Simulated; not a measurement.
# AsH2+ (triplet): one geometry, many settings at distance As1–H2 = 1.196 Å

What do other methods and options give for AsH2+ (triplet) at this geometry, and how long do they take?

The runs use an electronic-structure code, Gaussian basis; the settings change from run to run.

14 further runs of the same task are left out: 12 that didn't finish, 2 set aside as unsound or not needed.

## Step 1: The geometry

The geometry derives from a PBE0/def2-TZVP stationary point (not a proven minimum). One bond is set to the value named and the two fragments are kept rigid. No spin-orbit coupling is included. The filled d shell of As may be among the frozen orbitals whatever the setting's name suggests; the logs give the count.

3 atoms, charge 1, spin multiplicity 3.

Atoms are counted from 1 here; the program's logs count them from 0.

Bond lengths: As1–H2 1.196 Å, As1–H3 1.511 Å. Angles: H2–As1–H3 122.3°.

## Step 2: CCSDT(Q) on ROHF/STO-3G

File in.yaml:

```yaml
crystal:
  periodic: [false, false, false]
  atoms:
    - {symbol: As, position_ang: [0.000000, -0.017106, -0.003620]}
    - {symbol: H, position_ang: [0.000000, 0.559688, -1.051344]}
    - {symbol: H, position_ang: [0.000000, 0.711789, 1.320391]}
basis:
  gaussian: {orbitals: STO-3G}
total_charge: 1
magnetization: {spin_polarized: false, initial_magnetization: 2}
hamiltonian: {pseudopotentials: {relativity: none}}
correlation: {method: ccsdt_q, electrons: valence}
```

Run with:

```
dft run in.yaml --threads 1 --pin off --events-out ev --progress --plain --max-ram 2393MiB
```

Standard output:

```text
Functional definition: HF
  name "HF"
  cite "Fock, Z. Phys. 61, 126 (1930) doi:10.1007/BF01340294"
  parent pbe
  exchange = exact_x
  correlation = 0
231 factors; integrals over basis functions are off by at most 3.9e-8 eV
mean field evaluation 1: about -60139.9313 eV, gradient 4.9e0 eV
mean field evaluation 2: about -60139.9338 eV, gradient 4.9e0 eV
mean field evaluation 4: about -60140.1391 eV, gradient 1.5e-1 eV
mean field evaluation 8: about -60140.1392 eV, gradient 7.7e-7 eV
mean field -60140.13923153 eV, -2210.1093523083 hartree, gradient 7.7e-7 eV, S^2 2.000000; 0 other end points of the search recorded, 0 dependent functions left out
mean field evaluation 16: about -60140.1730 eV, gradient 7.2e-1 eV
9 core orbitals not correlated: weight in the atoms' cores, before any rotation towards them, 1.000 or more for the frozen orbitals, at most 0.000 for the correlated occupied ones
reference -60140.13923153 eV, -2210.1093523083 hartree; 9, 7 occupied and 2, 4 virtual orbitals, 231 factors
second order -0.54787155 eV of doubles, -0.02120569 eV of singles
cycle   1  -0.76859583 eV  change   -2.0e-1 eV  update   3.9e-2
cycle   2  -0.89910925 eV  change   -1.3e-1 eV  update   1.8e-2
cycle   3  -0.90327850 eV  change   -4.2e-3 eV  update   3.8e-3
cycle   4  -0.90454435 eV  change   -1.3e-3 eV  update   1.2e-3
cycle   5  -0.90479937 eV  change   -2.6e-4 eV  update   5.9e-4
cycle   6  -0.90471635 eV  change    8.3e-5 eV  update   2.2e-4
cycle   7  -0.90477873 eV  change   -6.2e-5 eV  update   8.9e-5
cycle   8  -0.90479123 eV  change   -1.3e-5 eV  update   3.4e-5
cycle   9  -0.90477884 eV  change    1.2e-5 eV  update   1.1e-5
cycle  10  -0.90478135 eV  change   -2.5e-6 eV  update   5.0e-6
cycle  11  -0.90478062 eV  change    7.2e-7 eV  update   1.8e-6
perturbative correction -0.00007806 eV, -0.0000028685 hartree
Total energy: -60141.04409021 eV, -2210.1426052514 hartree
```

Wall time 2 s (1 thread of Intel Xeon at 2.50GHz, shared host).

From the report: correlation -0.9049 eV; T1 0.009; largest double amplitude 0.07.

## Step 3: CCSDT(Q)/B on ROHF/def2-SVP

File in.yaml:

```yaml
crystal:
  periodic: [false, false, false]
  atoms:
    - {symbol: As, position_ang: [0.000000, -0.017106, -0.003620]}
    - {symbol: H, position_ang: [0.000000, 0.559688, -1.051344]}
    - {symbol: H, position_ang: [0.000000, 0.711789, 1.320391]}
basis:
  gaussian: {orbitals: def2-SVP}
total_charge: 1
magnetization: {spin_polarized: false, initial_magnetization: 2}
correlation: {method: ccsdt_q_b, electrons: outside_noble_gas}
output: {forces: true}
```

Launched as before.

Standard output:

```text
Functional definition: HF
  name "HF"
  cite "Fock, Z. Phys. 61, 126 (1930) doi:10.1007/BF01340294"
  parent pbe
  exchange = exact_x
  correlation = 0
673 factors; integrals over basis functions are off by at most 1.7e-7 eV
mean field evaluation 1: about -60807.8325 eV, gradient 8.9e0 eV
mean field evaluation 2: about -60807.8439 eV, gradient 8.9e0 eV
mean field evaluation 4: about -60808.3106 eV, gradient 1.1e0 eV
mean field evaluation 8: about -60808.3211 eV, gradient 9.9e-4 eV
mean field evaluation 16: about -60808.3211 eV, gradient 7.1e-2 eV
mean field -60808.32114683 eV, -2234.6645847855 hartree, gradient 3.4e-6 eV, S^2 2.000000; 0 other end points of the search recorded, 0 dependent functions left out
14 core orbitals not correlated: weight in the atoms' cores, before any rotation towards them, 0.999 or more for the frozen orbitals, at most 0.000 for the correlated occupied ones
reference -60808.32114683 eV, -2234.6645847855 hartree; 4, 2 occupied and 24, 26 virtual orbitals, 673 factors
second order -2.02740573 eV of doubles, -0.04173345 eV of singles
cycle   1  -2.46380135 eV  change   -3.9e-1 eV  update   4.7e-2
cycle   2  -2.65996657 eV  change   -2.0e-1 eV  update   2.0e-2
cycle   3  -2.67062556 eV  change   -1.1e-2 eV  update   6.1e-3
cycle   4  -2.67277609 eV  change   -2.2e-3 eV  update   2.3e-3
cycle   5  -2.67193166 eV  change    8.4e-4 eV  update   8.7e-4
cycle   6  -2.67199688 eV  change   -6.5e-5 eV  update   3.1e-4
cycle   7  -2.67224810 eV  change   -2.5e-4 eV  update   1.3e-4
cycle   8  -2.67219587 eV  change    5.2e-5 eV  update   5.2e-5
cycle   9  -2.67216205 eV  change    3.4e-5 eV  update   1.8e-5
cycle  10  -2.67217014 eV  change   -8.1e-6 eV  update   6.3e-6
cycle  11  -2.67217293 eV  change   -2.8e-6 eV  update   2.7e-6
cycle  12  -2.67217232 eV  change    6.2e-7 eV  update   1.2e-6
cycle  13  -2.67217108 eV  change    1.2e-6 eV  update   4.5e-7
cycle  14  -2.67217098 eV  change    1.0e-7 eV  update   1.7e-7
perturbative correction -0.00071994 eV, -0.0000264571 hartree
the calculation of the forces begins
Total energy: -60810.99403775 eV, -2234.7628117149 hartree
Atom 0 at     0.000000    -0.017106    -0.003620 Å, force    -0.000000    -6.111687    11.654949 eV/Å
Atom 1 at     0.000000     0.559688    -1.051344 Å, force     0.000000     6.256584   -11.493763 eV/Å
Atom 2 at     0.000000     0.711789     1.320391 Å, force    -0.000000    -0.144897    -0.161186 eV/Å
Dipole moment:     0.000000     0.118207     0.044104 e Å
```

Wall time 42 s (1 thread of Intel Xeon at 2.50GHz, shared host); peak memory 0.33 GiB.

From the report: correlation -2.6729 eV; T1 0.018; largest double amplitude 0.05.

## Step 4: CASSCF(2,9)/6-31G

in.yaml, as its differences from that of step 3:

```diff
@@ -7,6 +7,5 @@
 basis:
-  gaussian: {orbitals: def2-SVP}
+  gaussian: {orbitals: 6-31G}
 total_charge: 1
 magnetization: {spin_polarized: false, initial_magnetization: 2}
-correlation: {method: ccsdt_q_b, electrons: outside_noble_gas}
-output: {forces: true}
+correlation: {active_space: {window: {electrons: 2, orbitals: 9}, states: [{multiplicity: 3, weights: [0.5, 0.5]}]}}
```

Launched as before.

Standard output:

```text
Functional definition: HF
  name "HF"
  cite "Fock, Z. Phys. 61, 126 (1930) doi:10.1007/BF01340294"
  parent pbe
  exchange = exact_x
  correlation = 0
526 factors; integrals over basis functions are off by at most 4.2e-8 eV
mean field evaluation 1: about -60805.8331 eV, gradient 8.2e0 eV
mean field evaluation 2: about -60805.8407 eV, gradient 8.3e0 eV
mean field evaluation 4: about -60806.2003 eV, gradient 8.8e-1 eV
mean field evaluation 8: about -60806.2024 eV, gradient 1.5e-4 eV
mean field -60806.20235293 eV, -2234.5867205460 hartree, gradient 2.1e-6 eV, S^2 2.000000; 0 other end points of the search recorded, 0 dependent functions left out
reference -60806.20235293 eV, -2234.5867205460 hartree; 18, 16 occupied and 15, 17 virtual orbitals, 526 factors
state -60806.04887361 eV, -2234.5810802848 hartree
state -60799.06705852 eV, -2234.3245033129 hartree
Total energy: -60802.55796607 eV, -2234.4527917989 hartree
```

It took 20 s on 1 thread of Intel Xeon at 2.50GHz, shared host.

From the report: 81 determinants; active occupations (of the averaged states) 1.00, 0.50, 0.50, 0.00, 0.00, 0.00, 0.00, 0.00, 0.00.

## Step 5: The runs in one table

```csv
level,correlated,functions,energy (eV),time
CCSDT(Q) on ROHF/STO-3G,valence,20,-60141.0441,2 s
CCSDT(Q)/B on ROHF/def2-SVP,outside noble gas,42,-60810.9940,42 s
"CASSCF(2,9)/6-31G (mean of several states)",,33,-60802.5580,20 s
```

## Step 6: What came out

| quantity | value |
| --- | --- |
| runs | 3 |
| quickest | CCSDT(Q) on ROHF/STO-3G, 2 s |
| slowest | CCSDT(Q)/B on ROHF/def2-SVP, 42 s |

**Reading.** Total energies in different bases, with other cores or another treatment of relativity can't be set against each other. CCSDT(Q)/B on ROHF/def2-SVP took 21 times as long as CCSDT(Q) on ROHF/STO-3G; the jobs differ in more than the method.
